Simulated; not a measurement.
# In3Se (Pm-3m): settings compared

Aim: see how the results for In3Se move with the level of theory and the settings. Levels: LDA, r2SCAN. Tasks: band structure, single point, equation of state.

All numbers are computed with an electronic-structure code; they aren't measurements. Logs are shortened: lines on timing, memory, paths and dates and some standing lists are left out, and cuts for length are marked.

**1. The crystal as given**

It takes space group Pm-3m (No. 221, cubic). Conventional cell: a = 4.804 Å, b = 4.804 Å, c = 4.804 Å, α = 90.00°, β = 90.00°, γ = 90.00°. In (site symmetry 4/mmm) has 8 In at 3.40 Å and 4 Se at 3.40 Å as nearest neighbours. Se (site symmetry m-3m) has 12 In at 3.40 Å as nearest neighbours.

The cell comes from a database or a generator and needn't be the stable form of this composition.

**2. Band structure, LDA**

The input, input.yaml:

```yaml
crystal:
  lattice:
    - [4.803758, 0.0, 0.0]
    - [0.0, 4.803758, 0.0]
    - [0.0, 0.0, 4.803758]
  atoms:
    - { symbol: In, position: [0.5, 0.5, 0.0] }
    - { symbol: In, position: [0.5, 0.0, 0.5] }
    - { symbol: In, position: [0.0, 0.5, 0.5] }
    - { symbol: Se, position: [0.0, 0.0, 0.0] }
hamiltonian:
  xc: lda
  pseudopotentials: { kind: paw }
kpoints:
  mp_grid: { grid: [6, 6, 6] }
  band_path:
    path:
      - [[0.0, 0.0, 0.0], [0.0, 0.5, 0.0], [0.5, 0.5, 0.0], [0.0, 0.0, 0.0], [0.5, 0.5, 0.5], [0.0, 0.5, 0.0]]
      - [[0.5, 0.5, 0.0], [0.5, 0.5, 0.5]]
    npoints: 14
scf:
  occupations: { method: fermi_dirac, width: 0.05 }
  n_extra_bands: 10
output:
  forces: true
  stress: true
  eigenvalues: true
  fatbands: true
  write_density: true
  write_potential: true
  elf: true
  volumetric_format: npy
```

Potentials or basis: built-in PAW.

Launch:

```sh
dft run input.yaml --threads 2 --pin off --max-ram 5632MiB --backend cpu --events-out ev --progress --plain --runs-dir out
```

Standard output:

```text
Warning: RAYON_NUM_THREADS=2 ignored (pool sized by the plan → 2); use --threads N
scf.n_extra_bands = 10 over 28 filled bands (N_el = 55.0): the run solves 38 bands
Engine: dft, aarch64-unknown-linux-gnu
Pseudopotentials: kind: paw
Pseudopotential: In, paw, valence charge 13, recommended cutoff 420 eV (normal), In.paw
Pseudopotential: Se, paw, valence charge 16, recommended cutoff 420 eV (normal), Se.paw
Functional definition: SPW92
  exchange = slater_x
  correlation = pw_c
Crystal: 4 atoms, lattice volume = 110.852 Å³
Basis set: ecut = 420 eV, 2109 PW (Γ)
Bands: 38, of which v1, the nominal top of the filled ones, is band 28 counted from 1 (27 counted from 0)
Symmetry: 48 space group operations
Space group: Pm-3m (ITA 221), of the structure as read, at distance tolerance 4.8e-5 Å
k-points: 20 of 216
Non-local potential: In, projectors of the file, l = 0: 2, l = 1: 2, l = 2: 2, l = 3: 2
Non-local potential: Se, projectors of the file, l = 0: 2, l = 1: 2, l = 2: 3, l = 3: 1
PAW form: soft (Blöchl's): semilocal exchange-correlation on the pseudo side does not see the compensation charge
PAW frozen core: In, regenerated for the run's functional, and the local potential with it (the file was generated under x = pbe(κ = 0.804, μ = 0.2195149727645171), c = pbe(β = 0.06672455060314922))
PAW frozen core: Se, regenerated for the run's functional, and the local potential with it (the file was generated under x = pbe(κ = 0.804, μ = 0.2195149727645171), c = pbe(β = 0.06672455060314922))
PAW one-centre angular grid: In, 590 points (default); XC on 64 Gauss nodes
PAW one-centre angular grid: Se, 590 points (default); XC on 64 Gauss nodes
Initial density: superposition of atomic densities (neutral atoms: chi_scale 0, normalization atom), corrected by the library's trained network
Initial wavefunctions: pseudopotential atomic-orbital guess
Functional: x = slater, c = lda
SCF iter   1: F=—  HF=-21754.983342 eV  |F-HF|=—  |Δ(HF+E_count)|=         —  Δρ=6.22e-3  dr2=4.10e-2  ethr=1.77e-3  ⟨swp⟩=7.2  Hψ=3384  notcnv=0  defer=15
preconditioner: auto → Resta (q_TF=auto, 2.428 Å⁻¹)  ε∞=3.2  [insulator: Δε(μ)=0.223 eV  Ē_g=15.787 eV  σ=0.050 eV  W_gap=0.71  n_scr=26 (ndim 8)  ℏωp=23.7 eV  f_vac=0.000  D(μ)=1.56/eV (n_scr^D=6)  ε∞_Penn≈3.2]
SCF iter   2: F=—  HF=-21754.967285 eV  |F-HF|=—  |Δ(HF+E_count)|=   1.61e-2  Δρ=2.72e-3  dr2=5.20e-3  ethr=7.45e-5  ⟨swp⟩=2.4  Hψ=1225  notcnv=0  defer=58
SCF iter   3: F=—  HF=-21754.965535 eV  |F-HF|=—  |Δ(HF+E_count)|=   1.75e-3  Δρ=4.99e-4  dr2=6.28e-4  ethr=9.46e-6  ⟨swp⟩=2.8  Hψ=1370  notcnv=0  defer=58
SCF iter   4: F=—  HF=-21754.965318 eV  |F-HF|=—  |Δ(HF+E_count)|=   2.17e-4  Δρ=2.59e-4  dr2=8.01e-5  ethr=1.14e-6  ⟨swp⟩=2.0  Hψ=1242  notcnv=0  defer=58
SCF iter   5: F=—  HF=-21754.965291 eV  |F-HF|=—  |Δ(HF+E_count)|=   2.64e-5  Δρ=4.56e-5  dr2=1.83e-6  ethr=1.46e-7  ⟨swp⟩=2.9  Hψ=1209  notcnv=0  defer=58
SCF iter   6: F=—  HF=-21754.965291 eV  |F-HF|=—  |Δ(HF+E_count)|=   6.41e-7  Δρ=1.38e-5  dr2=1.80e-7  ethr=3.32e-9  ⟨swp⟩=2.0  Hψ=1128  notcnv=0  defer=58
SCF iter   7: F=-21754.965291 eV  HF=-21754.965291 eV  |F-HF|=2.00e-8  |Δ(HF+E_count)|=   7.39e-8  Δρ=4.97e-6  dr2=2.23e-8  ethr=1.82e-10  ⟨swp⟩=13.6  Hψ=5467  notcnv=0
SCF 1 converged in 7 iterations: F = -21754.965291 eV  dr2 = 2.23e-8
NSCF: frozen V_eff on 86 k-points
SCF converged after 7 iterations
Free energy (F): -21754.965291 eV
Harris-Foulkes:  -21754.965291 eV  (|F-HF|=2.00e-8)
Internal energy: -21754.952734 eV  (E = F + TS)
E sigma→0 (E₀):  -21754.959012 eV
Entropy (-TS):   -0.012557 eV (-3.139 meV/atom)
Fermi energy:    8.632058 eV
--- Per-component energies (eV) ---
  E_band       = -508.931774
  E_kinetic    = 838.716937
  E_local      = -5792.271698  (includes V_loc(G=0)·N_el)
  E_nonlocal   = 518.745041
  E_hartree    = 2502.668475
  E_xc         = -744.598504
  E_vxc        = -401.371108  (∫ρ·V_xc dr)
  E_paw        = -13861.716002  (= ΣΔE_a)
  E_vpaw       = -678.076404  (= ΣTr[D̂ρ^β])
  E_aug_tail   = -0.000527  (compensation charges beyond the density's cutoff)
  E_ewald      = -5219.567428
  E_core_change = 3.070971  (= ΣΔE_core)
  E_smearing   = -0.012557  (= −TS)
  E_closure    = 0.000000  (closes the sum)
  Σ components = -21754.965291   (vs F -21754.965291, Δ=0.00e0)
--- Forces (eV/Å), atoms counted from 1 ---
  atom   1  In    -0.00000000     0.00000000     0.00000000
  atom   2  In    -0.00000000    -0.00000000     0.00000000
  atom   3  In     0.00000000    -0.00000000     0.00000000
  atom   4  Se    -0.00000000     0.00000000     0.00000000
  max |Σ_I F_I| component: 5.47e-29 eV/Å
--- Stress (GPa, compression-positive) ---
       -4.286574      -0.000000       0.000000
        0.000000      -4.286574       0.000000
        0.000000       0.000000      -4.286574
  P = ⅓ Tr σ = -4.2866 GPa (-42.866 kbar)
--- Band table (eV; the first three rows and the last of 20) ---
  k-point 0: bands = ["-39.1284", "-39.1284", "-39.1284", "-39.1284", "-39.1284", "-6.1106", "-6.1042", "-6.1042", "-6.1042", "-5.9801", "-5.9801", "-5.8490", "-5.8490", "-5.8490", "-5.7772", "-5.7772", "-5.7244", "-5.6772", "-5.6772", "-5.6772", "-4.1823", "1.3595", "5.3576", "5.3576", "5.3576", "6.2212", "6.2212", "9.6939", "9.6939", "9.6939", "12.6782", "12.6782", "12.6782", "13.9340", "15.4318", "15.4318", "15.5453", "15.5453"]
  k-point 1: bands = ["-39.1285", "-39.1285", "-39.1285", "-39.1284", "-39.1284", "-6.1000", "-6.0873", "-6.0794", "-6.0794", "-5.9771", "-5.9640", "-5.8532", "-5.8511", "-5.8511", "-5.7929", "-5.7768", "-5.7379", "-5.7073", "-5.7073", "-5.6772", "-4.1406", "1.2980", "4.4522", "5.5146", "5.5146", "6.3249", "7.2769", "9.5024", "9.5024", "9.5904", "11.6984", "12.2443", "12.2443", "14.5981", "15.5166", "15.6694", "16.0261", "16.0261"]
  k-point 2: bands = ["-39.1285", "-39.1285", "-39.1285", "-39.1284", "-39.1284", "-6.0911", "-6.0293", "-6.0108", "-6.0108", "-5.9696", "-5.9236", "-5.8621", "-5.8584", "-5.8584", "-5.8380", "-5.7834", "-5.7834", "-5.7783", "-5.7706", "-5.6772", "-4.0510", "1.1350", "3.7417", "5.9092", "5.9092", "6.5760", "7.6828", "8.8912", "8.8912", "10.4815", "10.5618", "12.1090", "12.1090", "14.3163", "14.9278", "14.9278", "15.7600", "16.0178"]
  k-point 19: bands = ["-39.1285", "-39.1285", "-39.1285", "-39.1284", "-39.1284", "-6.1071", "-6.0141", "-6.0141", "-6.0141", "-5.9856", "-5.9856", "-5.9856", "-5.8158", "-5.8158", "-5.8158", "-5.8131", "-5.8131", "-5.7127", "-5.7127", "-5.7127", "-3.6054", "4.1392", "4.1392", "4.1392", "4.4607", "4.4607", "4.4607", "5.4115", "11.5450", "11.5450", "11.5450", "16.4223", "16.4223", "16.5112", "16.7492", "16.7492", "16.7492", "19.0514"]
```

Run time: 10 s. Hardware: 2 threads of Arm Neoverse V2, shared host; peak memory 0.45 GiB.

Results:

```yaml
Free_energy: -21754.9653 eV
Pressure: -4.3 GPa
Band_gap_on_the_k_mesh: none (metal or under the smearing width)
```

Levels at the corners of the path, in eV from the Fermi level:
```csv
point,band 25,band 26,band 27,band 28,band 29,band 30,band 31,band 32
Γ,-3.27,-2.41,-2.41,1.06,1.06,1.06,4.05,4.05
X,-2.45,-1.90,-1.06,-0.16,-0.16,1.34,3.59,3.65
M,-1.95,-0.93,-0.79,-0.79,1.27,1.70,1.70,1.81
Γ,-3.27,-2.41,-2.41,1.06,1.06,1.06,4.05,4.05
R,-4.17,-4.17,-4.17,-3.22,2.91,2.91,2.91,7.79
X,-2.45,-1.90,-1.06,-0.16,-0.16,1.34,3.59,3.65
M,-1.95,-0.93,-0.79,-0.79,1.27,1.70,1.70,1.81
R,-4.17,-4.17,-4.17,-3.22,2.91,2.91,2.91,7.79
```

Caveat: spin-orbit coupling is left out, which moves the levels of the heavy elements; the PAW data sets come from PBE, with cores solved anew for the run's functional, which leaves a small shift of forces and pressure.

**3. Single point, LDA, 26.05 Å³/atom (volume scaled by 0.94)**

The input, input.yaml:

```yaml
crystal:
  lattice:
    - [4.7056946064, 0.0, 0.0]
    - [0.0, 4.7056946064, 0.0]
    - [0.0, 0.0, 4.7056946064]
  atoms:
    - { symbol: In, position: [0.5, 0.5, 0.0] }
    - { symbol: In, position: [0.5, 0.0, 0.5] }
    - { symbol: In, position: [0.0, 0.5, 0.5] }
    - { symbol: Se, position: [0.0, 0.0, 0.0] }
hamiltonian:
  xc: lda
  pseudopotentials: { kind: paw }
kpoints:
  mp_grid: { grid: [6, 6, 6] }
scf:
  occupations: { method: fermi_dirac, width: 0.05 }
output:
  forces: true
  stress: true
  eigenvalues: true
```

Potentials or basis: built-in PAW.

Launch:

```sh
dft run input.yaml --threads 2 --pin off --max-ram 5632MiB --backend cpu --events-out ev --progress --plain --runs-dir out
```

Wall time 2.2 s (2 threads of Arm Neoverse V2, shared host); peak memory 0.37 GiB.

It converged, with:

- Free energy: -21755.1079 eV
- Pressure: -2.5 GPa
- Band gap on the k mesh: none (metal or under the smearing width)

Caveat: the PAW data sets come from PBE, with cores solved anew for the run's functional, which leaves a small shift of forces and pressure.

**4. Single point, LDA, 26.60 Å³/atom (volume scaled by 0.96)**

input.yaml, as its differences from that of step 3:

```diff
@@ -2,5 +2,5 @@
   lattice:
-    - [4.7056946064, 0.0, 0.0]
-    - [0.0, 4.7056946064, 0.0]
-    - [0.0, 0.0, 4.7056946064]
+    - [4.7388343927, 0.0, 0.0]
+    - [0.0, 4.7388343927, 0.0]
+    - [0.0, 0.0, 4.7388343927]
   atoms:
@@ -21 +21,5 @@
   eigenvalues: true
+  write_density: true
+  write_potential: true
+  elf: true
+  volumetric_format: npy
```

Launch:

```sh
dft run input.yaml --threads 2 --pin off --max-ram 5632MiB --backend cpu --events-out ev --progress --plain --runs-dir out
```

It took 2.7 s on 2 threads of Arm Neoverse V2, shared host; peak memory 0.38 GiB.

It converged, with:

- Free energy: -21755.0690 eV
- Pressure: -3.2 GPa
- Band gap on the k mesh: none (metal or under the smearing width)

Caveat: the PAW data sets come from PBE, with cores solved anew for the run's functional, which leaves a small shift of forces and pressure.

**5. Single point, LDA, 27.16 Å³/atom (volume scaled by 0.98)**

input.yaml, as its differences from that of step 4:

```diff
@@ -2,5 +2,5 @@
   lattice:
-    - [4.7388343927, 0.0, 0.0]
-    - [0.0, 4.7388343927, 0.0]
-    - [0.0, 0.0, 4.7388343927]
+    - [4.771517042, 0.0, 0.0]
+    - [0.0, 4.771517042, 0.0]
+    - [0.0, 0.0, 4.771517042]
   atoms:
@@ -21,5 +21 @@
   eigenvalues: true
-  write_density: true
-  write_potential: true
-  elf: true
-  volumetric_format: npy
```

Launch:

```sh
dft run input.yaml --threads 2 --pin off --max-ram 5632MiB --backend cpu --events-out ev --progress --plain --runs-dir out
```

Wall time 2 s (2 threads of Arm Neoverse V2, shared host); peak memory 0.38 GiB.

It converged, with:

* Free energy: -21755.0210 eV
* Pressure: -3.8 GPa
* Band gap on the k mesh: none (metal or under the smearing width)

Caveat: the PAW data sets come from PBE, with cores solved anew for the run's functional, which leaves a small shift of forces and pressure.

**6. Single point, LDA, 27.71 Å³/atom**

input.yaml, as its differences from that of step 5:

```diff
@@ -2,5 +2,5 @@
   lattice:
-    - [4.771517042, 0.0, 0.0]
-    - [0.0, 4.771517042, 0.0]
-    - [0.0, 0.0, 4.771517042]
+    - [4.803758, 0.0, 0.0]
+    - [0.0, 4.803758, 0.0]
+    - [0.0, 0.0, 4.803758]
   atoms:
@@ -21 +21,5 @@
   eigenvalues: true
+  write_density: true
+  write_potential: true
+  elf: true
+  volumetric_format: npy
```

Potentials or basis: built-in PAW.

Launch:

```sh
dft run input.yaml --threads 2 --pin off --max-ram 5632MiB --backend cpu --events-out ev --progress --plain --runs-dir out
```

It took 3.2 s on 2 threads of Arm Neoverse V2, shared host; peak memory 0.39 GiB.

Results (log left out):

```
Free energy            : -21754.9653 eV
Pressure               : -4.3 GPa
Band gap on the k mesh : none (metal or under the smearing width)
```

Caveat: the PAW data sets come from PBE, with cores solved anew for the run's functional, which leaves a small shift of forces and pressure.

**7. Single point, LDA, 28.27 Å³/atom (volume scaled by 1.02)**

input.yaml, as its differences from that of step 6:

```diff
@@ -2,5 +2,5 @@
   lattice:
-    - [4.803758, 0.0, 0.0]
-    - [0.0, 4.803758, 0.0]
-    - [0.0, 0.0, 4.803758]
+    - [4.835571894, 0.0, 0.0]
+    - [0.0, 4.835571894, 0.0]
+    - [0.0, 0.0, 4.835571894]
   atoms:
```

Launch:

```sh
dft run input.yaml --threads 2 --pin off --max-ram 5632MiB --backend cpu --events-out ev --progress --plain --runs-dir out
```

Wall time 3.3 s (2 threads of Arm Neoverse V2, shared host); peak memory 0.39 GiB.

It converged, with:

```yaml
Free_energy: -21754.9028 eV
Pressure: -4.7 GPa
Band_gap_on_the_k_mesh: none (metal or under the smearing width)
```

Caveat: the PAW data sets come from PBE, with cores solved anew for the run's functional, which leaves a small shift of forces and pressure.

**8. Single point, LDA, 28.82 Å³/atom (volume scaled by 1.04)**

input.yaml, as its differences from that of step 7:

```diff
@@ -2,5 +2,5 @@
   lattice:
-    - [4.835571894, 0.0, 0.0]
-    - [0.0, 4.835571894, 0.0]
-    - [0.0, 0.0, 4.835571894]
+    - [4.8669725914, 0.0, 0.0]
+    - [0.0, 4.8669725914, 0.0]
+    - [0.0, 0.0, 4.8669725914]
   atoms:
@@ -21,5 +21 @@
   eigenvalues: true
-  write_density: true
-  write_potential: true
-  elf: true
-  volumetric_format: npy
```

Launch:

```sh
dft run input.yaml --threads 2 --pin off --max-ram 5632MiB --backend cpu --events-out ev --progress --plain --runs-dir out
```

It took 2.4 s on 2 threads of Arm Neoverse V2, shared host; peak memory 0.38 GiB.

The run converged. Its results:

```
Free energy            : -21754.8343 eV
Pressure               : -5.1 GPa
Band gap on the k mesh : none (metal or under the smearing width)
```

Caveat: the PAW data sets come from PBE, with cores solved anew for the run's functional, which leaves a small shift of forces and pressure.

**9. Single point, LDA, 29.38 Å³/atom (volume scaled by 1.06)**

input.yaml, as its differences from that of step 8:

```diff
@@ -2,5 +2,5 @@
   lattice:
-    - [4.8669725914, 0.0, 0.0]
-    - [0.0, 4.8669725914, 0.0]
-    - [0.0, 0.0, 4.8669725914]
+    - [4.8979732526, 0.0, 0.0]
+    - [0.0, 4.8979732526, 0.0]
+    - [0.0, 0.0, 4.8979732526]
   atoms:
```

Potentials or basis: built-in PAW.

Launch:

```sh
dft run input.yaml --threads 2 --pin off --max-ram 5632MiB --backend cpu --events-out ev --progress --plain --runs-dir out
```

It took 2.7 s on 2 threads of Arm Neoverse V2, shared host; peak memory 0.38 GiB.

Results (log left out):

* Free energy: -21754.7606 eV
* Pressure: -5.5 GPa
* Band gap on the k mesh: none (metal or under the smearing width)

Caveat: the PAW data sets come from PBE, with cores solved anew for the run's functional, which leaves a small shift of forces and pressure.

**10. Equation of state, LDA**

Potentials or basis: built-in PAW.

No new run: the results of the series are fitted here.

Results:

| Item | Value |
| --- | --- |
| Equilibrium volume | 24.53 Å³/atom (rough: see the caveat) |
| Bulk modulus | 48 GPa (rough) |

Energy against volume, from the lowest point:
```
volume (Å³/atom)  energy (meV/atom)
          26.050               0.00
          26.604               9.73
          27.159              21.71
          27.713              35.65
          28.267              51.28
          28.822              68.41
          29.376              86.82
```

Caveat: the minimum lies near or beyond the end of the volumes run.

**11. Band structure, r2SCAN**

The input, input.yaml:

```yaml
crystal:
  lattice:
    - [4.803758, 0.0, 0.0]
    - [0.0, 4.803758, 0.0]
    - [0.0, 0.0, 4.803758]
  atoms:
    - { symbol: In, position: [0.5, 0.5, 0.0] }
    - { symbol: In, position: [0.5, 0.0, 0.5] }
    - { symbol: In, position: [0.0, 0.5, 0.5] }
    - { symbol: Se, position: [0.0, 0.0, 0.0] }
hamiltonian:
  xc: r2scan
  pseudopotentials: { kind: paw }
kpoints:
  mp_grid: { grid: [6, 6, 6] }
  band_path:
    path:
      - [[0.0, 0.0, 0.0], [0.0, 0.5, 0.0], [0.5, 0.5, 0.0], [0.0, 0.0, 0.0], [0.5, 0.5, 0.5], [0.0, 0.5, 0.0]]
      - [[0.5, 0.5, 0.0], [0.5, 0.5, 0.5]]
    npoints: 14
scf:
  occupations: { method: fermi_dirac, width: 0.05 }
  n_extra_bands: 10
output:
  forces: true
  stress: true
  eigenvalues: true
  fatbands: false
```

Launch:

```sh
dft run input.yaml --threads 2 --pin off --max-ram 5632MiB --backend cpu --events-out ev --progress --plain --runs-dir out
```

Run time: 13 s. Hardware: 2 threads of Arm Neoverse V2, shared host; peak memory 0.6 GiB.

The run converged. Its results:

```
Free energy            : -22314.0505 eV
Pressure               : -1.2 GPa
Band gap on the k mesh : none (metal or under the smearing width)
```

Levels at the corners of the path, in eV from the Fermi level:
| point | band 24 | band 25 | band 26 | band 27 | band 28 | band 29 | band 30 | band 31 | band 32 | band 33 |
| --- | --- | --- | --- | --- | --- | --- | --- | --- | --- | --- |
| Γ | -3.52 | -3.52 | -2.27 | -2.27 | 1.04 | 1.04 | 1.04 | 4.36 | 4.36 | 4.36 |
| X | -2.71 | -2.71 | -1.72 | -1.26 | -0.17 | -0.17 | 1.55 | 3.85 | 3.88 | 3.88 |
| M | -6.00 | -2.21 | -0.85 | -0.85 | -0.78 | 1.41 | 1.83 | 1.86 | 1.86 | 4.96 |
| Γ | -3.52 | -3.52 | -2.27 | -2.27 | 1.04 | 1.04 | 1.04 | 4.36 | 4.36 | 4.36 |
| R | -4.54 | -4.40 | -4.40 | -4.40 | -3.48 | 3.08 | 3.08 | 3.08 | 8.25 | 8.25 |
| X | -2.71 | -2.71 | -1.72 | -1.26 | -0.17 | -0.17 | 1.55 | 3.85 | 3.88 | 3.88 |
| M | -6.00 | -2.21 | -0.85 | -0.85 | -0.78 | 1.41 | 1.83 | 1.86 | 1.86 | 4.96 |
| R | -4.54 | -4.40 | -4.40 | -4.40 | -3.48 | 3.08 | 3.08 | 3.08 | 8.25 | 8.25 |

Caveat: spin-orbit coupling is left out, which moves the levels of the heavy elements; the PAW data sets come from PBE, with cores solved anew for the run's functional, which leaves a small shift of forces and pressure.

**12. Summary**

```tsv
task	level	cutoff (eV)	points for each segment of the path	gap on the mesh (eV)	pressure (GPa)
band structure	LDA	420	14	none	-4.3
equation of state	LDA	420	-	-	-
band structure	r2SCAN	500	14	none	-1.2
```

Alike in all rows: potentials or basis built-in PAW; no spin polarisation; cell as given; k mesh 6 × 6 × 6; smearing fermi-dirac 0.05 eV.

Caveats: spin-orbit coupling is left out, which moves the levels of the heavy elements (some runs); the PAW data sets come from PBE, with cores solved anew for the run's functional, which leaves a small shift of forces and pressure (some runs); the minimum lies near or beyond the end of the volumes run (some runs).

Absolute energies hang on the potentials; compare differences alone.
